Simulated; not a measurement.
# Ge: trial inputs

Aim: change settings of a sound input for Ge at random, sound and unsound, see how each run ends, and step back from each failure until it runs.

Method: DFT PBE, scalar-relativistic, plane waves, PAW for the reference; the trials change it, as their inputs show.

2 further runs of the same task are left out: 1 for a known fault of the program, 1 that didn't finish.

## (1) The starting structure

It takes space group Cmcm (No. 63, orthorhombic). Conventional cell: a = 2.976 Å, b = 5.189 Å, c = 4.728 Å, α = 90.00°, β = 90.00°, γ = 90.00°. Ge (site symmetry m2m) is surrounded by 12 Ge at 2.92 to 2.99 Å.

Coordinates:

```cif
data_structure
_symmetry_space_group_name_H-M 'P 1'
_symmetry_Int_Tables_number 1
_cell_length_a 2.9911
_cell_length_b 2.9911
_cell_length_c 4.7276
_cell_angle_alpha 90.000
_cell_angle_beta 90.000
_cell_angle_gamma 120.332
_cell_volume 36.51
loop_
_atom_site_label
_atom_site_type_symbol
_atom_site_fract_x
_atom_site_fract_y
_atom_site_fract_z
_atom_site_occupancy
Ge1 Ge 0.66655 0.33345 0.25000 1
Ge2 Ge 0.33345 0.66655 0.75000 1
```

The structure comes from the Materials Project (structure only); it is used as listed.

## (2) The reference input

File input.yaml:

```yaml
crystal:
  lattice:
    - [1.488052925, -2.59468961, 0.0]
    - [1.488052925, 2.59468961, 0.0]
    - [0.0, 0.0, 4.72759579]
  atoms:
    - { symbol: Ge, position: [0.66655337, 0.33344663, 0.25] }
    - { symbol: Ge, position: [0.33344663, 0.66655337, 0.75] }
basis:
  ecutwfc: 420
kpoints:
  mp_grid: { grid: [6, 6, 4] }
hamiltonian:
  xc: pbe
scf:
  occupations: { method: gaussian, width: 0.1 }
output:
  forces: true
  stress: true
  eigenvalues: true
```

Its results, from an earlier run: -4294.6201 eV/atom at zero smearing, pressure 3.20 GPa, largest force 0.001 eV/Å, no gap on the mesh, in 6 SCF cycles and 2.4 s.

Settings here are deliberately varied, not converged. Energies are extrapolated to zero smearing. Many trials also carry a cap on SCF cycles, which stays when other changes are undone.

## (3) Trial 1

Changes to input.yaml since step 2:

```diff
@@ -9,3 +9,3 @@
 basis:
-  ecutwfc: 420
+  ecutwfc: "8 Ha"
 kpoints:
@@ -16,2 +16,8 @@
   occupations: { method: gaussian, width: 0.1 }
+  mixing:
+    algorithm: anderson
+    preconditioner: local_kerker
+    globalisation: backtrack
+  initial_density: { chi_scale: 0, normalization: atom }
+  max_iter: 99
 output:
```

Launch:

```
dft run input.yaml --threads 1 --pin off --max-ram 1331MiB --backend cpu --events-out ev --progress --plain --runs-dir out
```

Log, cut to the lines that bear on the results:

```text
Warning: basis.ecutwfc = 217.691089967904 eV is below the records' recommended 420 eV, and the density's cutoff is lower with it unless basis.ecutrho_ratio is high enough to keep the records' density cutoff: compare with a run at a higher cutoff
Warning: RAYON_NUM_THREADS=1 ignored (pool sized by the plan → 1); use --threads N
[...]
Pseudopotentials: kind: paw
Pseudopotential: Ge, paw, valence charge 14, recommended cutoff 420 eV (normal), Ge.paw
Functional definition: PBE
[...]
Crystal: 2 atoms, lattice volume = 36.507 Å³
Basis set: ecut = 217.691089967904 eV, 271 PW (Γ), exchange–correlation on 30×30×48 points (8 copies of the dense FFT grid, shifted against one another)
Bands: 18, of which v1, the nominal top of the filled ones, is band 14 counted from 1 (13 counted from 0)
Symmetry: 8 space group operations
Space group: Cmcm (ITA 63), of the structure as read, at distance tolerance 3.3e-5 Å
k-points: 39 of 144
[...]
SCF iter   1: F=—  HF=-8581.850105 eV  |F-HF|=—  |Δ(HF+E_count)|=         —  Δρ=3.08e-2  dr2=2.52e-1  ethr=3.10e-3  ⟨swp⟩=3.5  Hψ=2748  notcnv=0
[...]
SCF iter   8: F=-8580.344587 eV  HF=-8580.344587 eV  |F-HF|=6.53e-8  |Δ(HF+E_count)|=   1.56e-7  Δρ=1.59e-5  dr2=8.62e-8  ethr=1.07e-10  ⟨swp⟩=4.9  Hψ=2373  notcnv=0
[...]
SCF converged after 8 iterations
Stability not checked: this state was not tested for a lower state beside it, because the mixer in use, unlike msr1, does not test its closes by its own steps (another_mixer; see scf.mixing.algorithm and scf.lower_state_search)
Free energy (F): -8580.344587 eV
[...]
E sigma→0 (E₀):  -8580.341904 eV
Entropy (-TS):   -0.005366 eV (-2.683 meV/atom)
Fermi energy:    11.724939 eV
[...]
--- Forces (eV/Å), atoms counted from 1 ---
  atom   1  Ge     0.00000000     0.00031329     0.00000000
  atom   2  Ge     0.00000000    -0.00031329     0.00000000
[...]
--- Stress (GPa, compression-positive) ---
        6.964629       0.000000       0.000000
        0.000000       6.760166       0.000000
        0.000000       0.000000      10.831787
  P = ⅓ Tr σ = 8.1855 GPa (81.855 kbar)
--- Band table (eV; the first three rows and the last of 39) ---
  k-point 0: bands = ["-16.0129", "-15.9948", "-15.9410", "-15.8558", "-15.8556", "-15.7994", "-15.7517", "-15.7114", "-15.6340", "-15.6134", "-1.9736", "3.8518", "5.9209", "17.9453", "18.0549", "20.0232", "20.1376", "21.3923"]
[...]
```

Wall time 2.4 s (1 thread of an Arm CPU, shared host); peak memory 0.22 GiB.

The run converges in 8 SCF iterations on 39 irreducible k-points: energy 4.45 eV per atom above the reference, pressure 8.19 GPa, no gap on the mesh. It warns that the cutoff lies under the recommended one.

## (4) Trial 2

Changes to input.yaml since step 2:

```diff
@@ -9,3 +9,3 @@
 basis:
-  ecutwfc: 420
+  ecutwfc: "13 Ha"
 kpoints:
```

Launch:

```
dft run input.yaml --threads 1 --pin off --max-ram 1331MiB --backend cpu --events-out ev --progress --plain --runs-dir out
```

Log, cut to the lines that bear on the results:

```text
Warning: basis.ecutwfc = 353.74802119784397 eV is below the records' recommended 420 eV, and the density's cutoff is lower with it unless basis.ecutrho_ratio is high enough to keep the records' density cutoff: compare with a run at a higher cutoff
Warning: RAYON_NUM_THREADS=1 ignored (pool sized by the plan → 1); use --threads N
[...]
Pseudopotentials: kind: paw
Pseudopotential: Ge, paw, valence charge 14, recommended cutoff 420 eV (normal), Ge.paw
Functional definition: PBE
[...]
Crystal: 2 atoms, lattice volume = 36.507 Å³
Basis set: ecut = 353.74802119784397 eV, 565 PW (Γ), exchange–correlation on 40×40×60 points (8 copies of the dense FFT grid, shifted against one another)
Bands: 18, of which v1, the nominal top of the filled ones, is band 14 counted from 1 (13 counted from 0)
Symmetry: 8 space group operations
Space group: Cmcm (ITA 63), of the structure as read, at distance tolerance 3.3e-5 Å
k-points: 39 of 144
[...]
SCF iter   1: F=—  HF=-8589.230412 eV  |F-HF|=—  |Δ(HF+E_count)|=         —  Δρ=2.69e-3  dr2=1.89e-3  ethr=1.77e-3  ⟨swp⟩=4.8  Hψ=2816  notcnv=0
[...]
SCF iter   6: F=-8589.229967 eV  HF=-8589.229967 eV  |F-HF|=3.27e-11  |Δ(HF+E_count)|=   3.52e-9  Δρ=2.13e-6  dr2=1.19e-9  ethr=6.67e-11  ⟨swp⟩=2.5  Hψ=2188  notcnv=0
[...]
SCF converged after 6 iterations
Free energy (F): -8589.229967 eV
[...]
E sigma→0 (E₀):  -8589.227548 eV
Entropy (-TS):   -0.004838 eV (-2.419 meV/atom)
Fermi energy:    11.828545 eV
[...]
--- Forces (eV/Å), atoms counted from 1 ---
  atom   1  Ge     0.00000000    -0.00151389     0.00000000
  atom   2  Ge     0.00000000     0.00151389     0.00000000
[...]
--- Stress (GPa, compression-positive) ---
        1.355117       0.000000       0.000000
        0.000000       0.878879       0.000000
        0.000000       0.000000       7.247848
  P = ⅓ Tr σ = 3.1606 GPa (31.606 kbar)
--- Band table (eV; the first three rows and the last of 39) ---
  k-point 0: bands = ["-13.1645", "-13.1608", "-13.1572", "-13.1523", "-13.1512", "-13.1484", "-13.1344", "-13.1331", "-13.0601", "-13.0591", "-1.8423", "4.0488", "5.9978", "18.1341", "18.2497", "20.2117", "20.3294", "21.6479"]
[...]
```

Wall time 4.4 s (1 thread of an Arm CPU, shared host); peak memory 0.27 GiB.

The run converges in 6 SCF iterations on 39 irreducible k-points: energy 6.32 meV per atom above the reference, pressure 3.16 GPa, no gap on the mesh. It warns that the cutoff lies under the recommended one.

## (5) Trial 3

Changes to input.yaml since step 2:

```diff
@@ -8,4 +8,6 @@
     - { symbol: Ge, position: [0.33344663, 0.66655337, 0.75] }
+total_charge: -0.5
 basis:
-  ecutwfc: 420
+  ecutwfc: "16 Ry"
+  xc_grid: 1
 kpoints:
@@ -15,3 +17,5 @@
 scf:
-  occupations: { method: gaussian, width: 0.1 }
+  occupations: { method: fermi_dirac, width: "600 K" }
+  mixing: { beta: 0.64, ndim: 6, preconditioner: none }
+  max_iter: 87
 output:
```

Launch:

```
dft run input.yaml --threads 1 --pin off --max-ram 1331MiB --backend cpu --events-out ev --progress --plain --runs-dir out
```

Log, cut to the lines that bear on the results:

```text
Warning: basis.ecutwfc = 217.691089967904 eV is below the records' recommended 420 eV, and the density's cutoff is lower with it unless basis.ecutrho_ratio is high enough to keep the records' density cutoff: compare with a run at a higher cutoff
Warning: RAYON_NUM_THREADS=1 ignored (pool sized by the plan → 1); use --threads N
[...]
Pseudopotentials: kind: paw
Pseudopotential: Ge, paw, valence charge 14, recommended cutoff 420 eV (normal), Ge.paw
Functional definition: PBE
[...]
Crystal: 2 atoms, lattice volume = 36.507 Å³
Basis set: ecut = 217.691089967904 eV, 271 PW (Γ)
Bands: 19, of which v1, the nominal top of the filled ones, is band 14 counted from 1 (13 counted from 0)
Symmetry: 8 space group operations
Space group: Cmcm (ITA 63), of the structure as read, at distance tolerance 3.3e-5 Å
k-points: 39 of 144
[...]
SCF iter   1: F=—  HF=-8576.965880 eV  |F-HF|=—  |Δ(HF+E_count)|=         —  Δρ=1.05e-1  dr2=2.12e0  ethr=1.77e-3  ⟨swp⟩=4.5  Hψ=2917  notcnv=0
[...]
SCF iter   6: F=-8574.435926 eV  HF=-8574.435926 eV  |F-HF|=6.32e-9  |Δ(HF+E_count)|=   4.32e-8  Δρ=5.12e-6  dr2=8.60e-9  ethr=3.51e-10  ⟨swp⟩=5.0  Hψ=2602  notcnv=0
[...]
SCF converged after 6 iterations
Free energy (F): -8574.435926 eV
[...]
E sigma→0 (E₀):  -8574.426136 eV
Entropy (-TS):   -0.019579 eV (-9.790 meV/atom)
Fermi energy:    11.876273 eV
[...]
--- Forces (eV/Å), atoms counted from 1 ---
  atom   1  Ge     0.00000000     0.01602579     0.00000000
  atom   2  Ge     0.00000000    -0.01602579     0.00000000
[...]
--- Stress (GPa, compression-positive) ---
        5.281894       0.000000       0.000000
        0.000000       8.645146       0.000000
        0.000000       0.000000       2.389056
  P = ⅓ Tr σ = 5.4387 GPa (54.387 kbar)
--- Band table (eV; the first three rows and the last of 39) ---
  k-point 0: bands = ["-15.9442", "-15.9262", "-15.8825", "-15.7988", "-15.7936", "-15.7325", "-15.6849", "-15.6495", "-15.5757", "-15.5565", "-2.1202", "3.7393", "5.7342", "17.8240", "17.9311", "19.8952", "20.0091", "21.2843", "22.6589"]
[...]
```

Run time: 1.7 s. Hardware: 1 thread of an Arm CPU, shared host; peak memory 0.25 GiB.

The run converges in 6 SCF iterations on 39 irreducible k-points: pressure 5.44 GPa (with the neutralising background of the charged cell), largest force 0.016 eV/Å, no gap on the mesh. It warns that the cutoff lies under the recommended one.

## (6) Trial 4

Changes to input.yaml since step 2:

```diff
@@ -9,3 +9,3 @@
 basis:
-  ecutwfc: 420
+  ecutwfc: "18 Ha"
 kpoints:
@@ -16,2 +16,4 @@
   occupations: { method: gaussian, width: 0.1 }
+  eigensolver: { kind: davidson, full_accuracy: true }
+  max_iter: 90
 output:
```

Launch:

```
dft run input.yaml --threads 1 --pin off --max-ram 1331MiB --backend cpu --events-out ev --progress --plain --runs-dir out
```

Log, cut to the lines that bear on the results:

```text
[...]
SCF converged after 6 iterations
Free energy (F): -8589.244499 eV
[...]
E sigma→0 (E₀):  -8589.242081 eV
Entropy (-TS):   -0.004836 eV (-2.418 meV/atom)
Fermi energy:    11.828127 eV
[...]
--- Forces (eV/Å), atoms counted from 1 ---
  atom   1  Ge     0.00000000    -0.00144119     0.00000000
  atom   2  Ge     0.00000000     0.00144119     0.00000000
[...]
--- Stress (GPa, compression-positive) ---
        1.396286       0.000000       0.000000
        0.000000       0.923401       0.000000
        0.000000       0.000000       7.270603
  P = ⅓ Tr σ = 3.1968 GPa (31.968 kbar)
--- Band table (eV; the first three rows and the last of 39) ---
  k-point 0: bands = ["-13.1531", "-13.1496", "-13.1459", "-13.1411", "-13.1400", "-13.1372", "-13.1229", "-13.1219", "-13.0486", "-13.0476", "-1.8422", "4.0491", "5.9979", "18.1338", "18.2492", "20.2109", "20.3282", "21.6485"]
[...]
```

It took 6.1 s on 1 thread of an Arm CPU, shared host; peak memory 0.28 GiB.

The run converges in 6 SCF iterations on 39 irreducible k-points: energy 0.94 meV per atom below the reference, pressure 3.20 GPa, no gap on the mesh.

[end of part 1 of 2]
